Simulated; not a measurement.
# AlGeH₅ (singlet): trial inputs and their diagnosis at distance Al2–H7 = 2.166 Å

2 inputs are run for AlGeH₅ (singlet) as typed; the log has to tell whether the result can be used and what must change.

Program: an electronic-structure code, Gaussian basis. Level of theory: the settings change from run to run. These are calculated values, not measurements.

26 further runs of the same task are left out: 1 for a mislabelled method, 18 that didn't finish, 7 set aside as unsound or not needed.

**1. The geometry**

The geometry derives from a PBE0/def2-TZVP stationary point (not a proven minimum). One bond is set to the value named and the two fragments are kept rigid. No spin-orbit coupling is included. The filled d shell of Ge may be among the frozen orbitals whatever the setting's name suggests; the logs give the count.

7 atoms, charge 0, spin multiplicity 1.

Atoms are counted from 1 here; the program's logs count them from 0.

Bond lengths: Ge1–Al2 2.479 Å, Ge1–H3 1.541 Å, Ge1–H4 1.543 Å, Ge1–H5 1.543 Å, Al2–H6 1.588 Å. Angles: Al2–Ge1–H3 113.9°, Al2–Ge1–H4 111.3°, Al2–Ge1–H5 111.3°, H3–Ge1–H4 106.9°, H3–Ge1–H5 106.9°, H4–Ge1–H5 106.0°, Ge1–Al2–H6 121.3°.

**2. Input 1**

in.yaml reads:

```yaml
crystal:
  periodic: [false, false, false]
  atoms:
    - {symbol: Ge, position_ang: [0.000000, 0.005745, 0.688117]}
    - {symbol: Al, position_ang: [0.000000, 0.005871, -1.790596]}
    - {symbol: H, position_ang: [0.000000, 1.413871, 1.313051]}
    - {symbol: H, position_ang: [1.232737, -0.733905, 1.249188]}
    - {symbol: H, position_ang: [-1.232737, -0.733905, 1.249188]}
    - {symbol: H, position_ang: [0.000000, 1.363021, -2.614625]}
    - {symbol: H, position_ang: [0.000000, -1.880295, -2.855458]}
basis:
  gaussian: {orbitals: STO-3G}
magnetization: {spin_polarized: false, initial_magnetization: 1}
correlation: {method: fic_mrcisd_q_relaxed, electrons: valence, active_space: {window: {electrons: 2, orbitals: 5}}}
scf: {lower_state_search: full}
```

Run with:

```console
$ dft run in.yaml --threads 1 --pin off --events-out ev --progress --plain --max-ram 2393MiB
```

Log:

```text
Error: a molecule whose nuclei and cores have a total charge of 50 cannot have a net charge of 0 together with 1 unpaired electrons
```

It took 0.03 s on 1 thread of Arm Neoverse V2, shared host.

**Diagnosis.** The run was refused. The number of unpaired electrons doesn't fit the electron count. To mend it, make charge and initial_magnetization agree.

**3. Input 2**

in.yaml reads:

```yaml
crystal:
  periodic: [false, false, false]
  atoms:
    - {symbol: Ge, position_ang: [0.000000, 0.005745, 0.688117]}
    - {symbol: Al, position_ang: [0.000000, 0.005871, -1.790596]}
    - {symbol: H, position_ang: [0.000000, 1.413871, 1.313051]}
    - {symbol: H, position_ang: [1.232737, -0.733905, 1.249188]}
    - {symbol: H, position_ang: [-1.232737, -0.733905, 1.249188]}
    - {symbol: H, position_ang: [0.000000, 1.363021, -2.614625]}
    - {symbol: H, position_ang: [0.000000, -1.880295, -2.855458]}
basis:
  gaussian: {orbitals: STO-3G, point_charges: [{charge: 0.50, position_ang: [6.131, -0.570, 0.777]}]}
correlation: {active_space: {ras: {orbitals: [6, 0, 7], electrons: 32, max_holes: 2, max_particles: 2}, fixed_orbitals: true}}
accuracy: high
scf: {lower_state_search: full}
```

The command is unchanged.

Log:

```text
Functional definition: HF
  name "HF"
  cite "Fock, Z. Phys. 61, 126 (1930) doi:10.1007/BF01340294"
  parent pbe
  exchange = exact_x
  correlation = 0
500 factors; integrals over basis functions are off by at most 3.4e-9 eV
mean field evaluation 1: about -62409.2137 eV, gradient 1.7e1 eV
mean field evaluation 2: about -62409.2109 eV, gradient 1.7e1 eV
mean field evaluation 4: about -62411.0358 eV, gradient 1.2e0 eV
mean field evaluation 8: about -62411.0428 eV, gradient 1.2e-5 eV
mean field -62411.04278123 eV, -2293.5635184859 hartree, gradient 7.1e-9 eV, S^2 0.000000; 0 other end points of the search recorded, 0 dependent functions left out
reference -62411.04278123 eV, -2293.5635184859 hartree; 25, 25 occupied and 7, 7 virtual orbitals, 500 factors
Error: 32 electrons in 13 orbitals form no window around the highest filled level of the reference
```

It took 0.24 s on 1 thread of Arm Neoverse V2, shared host.

What is wrong: The run stopped with an error. The electron count of the restricted space is wrong. To mend it, count the correlated electrons again.

**4. How the runs ended**

```tsv
input	level	ended	cause	time
1	MRCISD+Q(relaxed)(2,5)/STO-3G	refused	the number of unpaired electrons doesn't fit the electron count	0.03 s
2	CISD/STO-3G	stopped by an error	the electron count of the restricted space is wrong	0.24 s
```

1 refused, 1 stopped by an error.
